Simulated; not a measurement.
# Molecular dynamics of H15Cl16, charge -1

input.yaml

```yaml
crystal:
  lattice:
    - [6.172461, -5.193353, 0.0]
    - [6.172461, 5.193353, 0.0]
    - [0.0, 0.0, 10.625175]
  atoms:
    - { symbol: H, position: [0.48956543, 0.06593776, 0.32432149] }
    - { symbol: H, position: [-0.01270054, 0.38187834, 0.07632801] }
    - { symbol: Cl, position: [0.38951948, 0.18004391, 0.26882618] }
    - { symbol: Cl, position: [0.08291702, 0.29962179, 0.463922] }
    - { symbol: H, position: [0.48347026, 0.20431651, 0.68971474] }
    - { symbol: H, position: [-0.0459213, 0.24214721, 0.39653421] }
    - { symbol: Cl, position: [0.40727893, 0.12055332, 0.77035736] }
    - { symbol: Cl, position: [0.07346023, 0.29743793, 0.99473906] }
    - { symbol: H, position: [0.20074261, 0.71559747, 0.14273702] }
    - { symbol: H, position: [-0.00321819, 0.85279941, -0.04933444] }
    - { symbol: Cl, position: [0.24597197, 0.6663681, 0.25171493] }
    - { symbol: Cl, position: [0.14306317, 0.91999296, 0.48458341] }
    - { symbol: H, position: [0.61669522, 0.74020976, 0.74355074] }
    - { symbol: H, position: [-0.05698247, 1.13826702, 0.61069665] }
    - { symbol: Cl, position: [0.45918339, 0.73606134, 0.76313121] }
    - { symbol: Cl, position: [0.16065022, 0.82469995, 0.94834988] }
    - { symbol: H, position: [1.02227474, -0.02695684, 0.4191294] }
    - { symbol: H, position: [0.54359463, 0.44350452, 0.16785687] }
    - { symbol: Cl, position: [0.823831, 0.10090425, 0.30340675] }
    - { symbol: Cl, position: [0.51927506, 0.41493787, 0.52702349] }
    - { symbol: H, position: [0.60223822, 0.26721675, 0.51097045] }
    - { symbol: Cl, position: [0.8377273, 0.10318959, 0.70568397] }
    - { symbol: Cl, position: [0.52650106, 0.44420819, 1.04670544] }
    - { symbol: H, position: [0.85217245, 0.62718826, 0.28263858] }
    - { symbol: H, position: [0.68384101, 1.02595037, 0.08810917] }
    - { symbol: Cl, position: [0.81484866, 0.54991115, 0.19044655] }
    - { symbol: Cl, position: [0.62383685, 0.86556078, 0.47702006] }
    - { symbol: H, position: [0.81518678, 0.52140623, 0.66519711] }
    - { symbol: H, position: [0.76140424, 0.91499844, 0.49775373] }
    - { symbol: Cl, position: [0.90832542, 0.63148673, 0.68178654] }
    - { symbol: Cl, position: [0.70713636, 0.89837045, 1.01393072] }
total_charge: -1
basis:
  ecutwfc: 420.0
kpoints:
  mp_grid: { grid: [1, 1, 1] }
hamiltonian:
  xc: pbe
scf:
  occupations: { method: fermi_dirac, width: 0.05 }
  lower_state_search: "off"
md:
  timestep: 0.5
  n_steps: 400
  ensemble: nvt_langevin
  temperature: 1560.0
  initial_velocities: maxwell_boltzmann
  seed: 743784
  friction: 0.005
```

Launched with:

```bash
$ dft run input.yaml --threads 1 --pin off --max-ram 3072MiB --backend cpu --events-out ev --progress --plain --runs-dir out
```

It goes on from the last frame of an earlier run, with new velocities.

Output, in part (step lines):

```
md step     0: t =     0.00 fs  T =  1509.7 K  F+E_penalty+E_count = -17522.50858232 eV  E_kin = 6.049368 eV  (8 SCF iters)
md step     1: t =     0.50 fs  T =  1478.0 K  F+E_penalty+E_count = -17522.51163819 eV  E_kin = 5.922388 eV  (7 SCF iters)
md step     2: t =     1.00 fs  T =  1438.5 K  F+E_penalty+E_count = -17522.44201351 eV  E_kin = 5.764003 eV  (7 SCF iters)
md step     3: t =     1.50 fs  T =  1436.5 K  F+E_penalty+E_count = -17522.31029862 eV  E_kin = 5.756311 eV  (7 SCF iters)
md step     4: t =     2.00 fs  T =  1404.0 K  F+E_penalty+E_count = -17522.16780386 eV  E_kin = 5.626083 eV  (7 SCF iters)
md step     5: t =     2.50 fs  T =  1357.0 K  F+E_penalty+E_count = -17522.07989181 eV  E_kin = 5.437520 eV  (5 SCF iters)
md step     6: t =     3.00 fs  T =  1366.0 K  F+E_penalty+E_count = -17522.05531515 eV  E_kin = 5.473835 eV  (5 SCF iters)
md step     7: t =     3.50 fs  T =  1418.7 K  F+E_penalty+E_count = -17522.06938887 eV  E_kin = 5.684696 eV  (5 SCF iters)
[... lines left out ...]
md step   400: t =   200.00 fs  T =  1307.9 K  F+E_penalty+E_count = -17520.21462465 eV  E_kin = 5.240945 eV  (7 SCF iters)
```

The steps, from the saved trajectory:

```csv
time (fs),T (K),potential energy less start (eV)
0.0,1510,0.000
6.5,1364,0.438
13.0,1602,-0.252
19.5,1457,0.523
26.0,1567,0.062
32.5,1435,0.977
39.0,1321,1.228
45.5,1270,1.432
52.0,1137,1.713
58.5,1249,1.372
65.0,1271,1.491
71.5,1316,1.796
78.0,1399,1.591
84.5,1352,1.895
91.0,1611,1.108
97.5,1391,1.658
104.0,1536,1.231
110.5,1507,1.942
117.0,1699,0.925
123.5,1404,1.655
130.0,1621,1.277
136.5,1526,1.837
143.0,1491,1.931
149.5,1529,2.073
156.0,1512,2.176
162.5,1577,2.019
169.0,1611,1.772
175.5,1809,1.190
182.0,1727,1.686
188.5,1604,1.342
195.0,1487,1.516
```

The run went to its last step. A run of 0.2 ps of so small a system gives no equilibrium averages. Limits of this set-up: coarse k mesh, charged cell in a uniform background, uncorrected.

Mean squared displacements from the first frame to the last, about the centre of mass: H 4.24 Å², Cl 1.41 Å².

Last frame:

```xyz
31
Lattice="6.1725 -5.1934 0.0000 6.1725 5.1934 0.0000 0.0000 0.0000 10.6252" Properties=species:S:1:pos:R:3
H 2.355 -1.486 2.768
H 2.307 0.644 -0.083
Cl 2.711 -1.061 1.385
Cl 2.361 0.603 4.499
H 1.686 -1.511 9.790
H 2.522 -0.884 4.558
Cl 2.315 -0.933 8.764
Cl 1.227 1.431 10.605
H 6.236 2.365 4.244
H 4.744 4.043 0.820
Cl 6.243 2.133 3.132
Cl 6.237 3.600 6.713
H 5.529 -0.280 8.984
H 6.673 7.160 6.393
Cl 6.420 0.507 9.069
Cl 4.780 3.521 10.246
H 5.870 -6.409 5.300
H 5.658 -0.641 2.491
Cl 5.576 -4.557 4.091
Cl 5.955 -0.465 5.627
H 5.221 -1.401 4.971
Cl 6.306 -3.191 7.668
Cl 6.136 -0.922 11.949
H 9.012 0.698 3.288
H 10.834 0.666 -0.908
Cl 8.692 -0.571 3.210
Cl 9.436 2.496 4.494
H 10.499 -3.086 7.236
H 11.245 1.294 5.107
Cl 9.368 -2.529 7.596
Cl 10.260 1.979 9.886
```

The run took 17 min on 1 thread of Arm Neoverse V2 (shared host), peak memory 0.56 GiB.
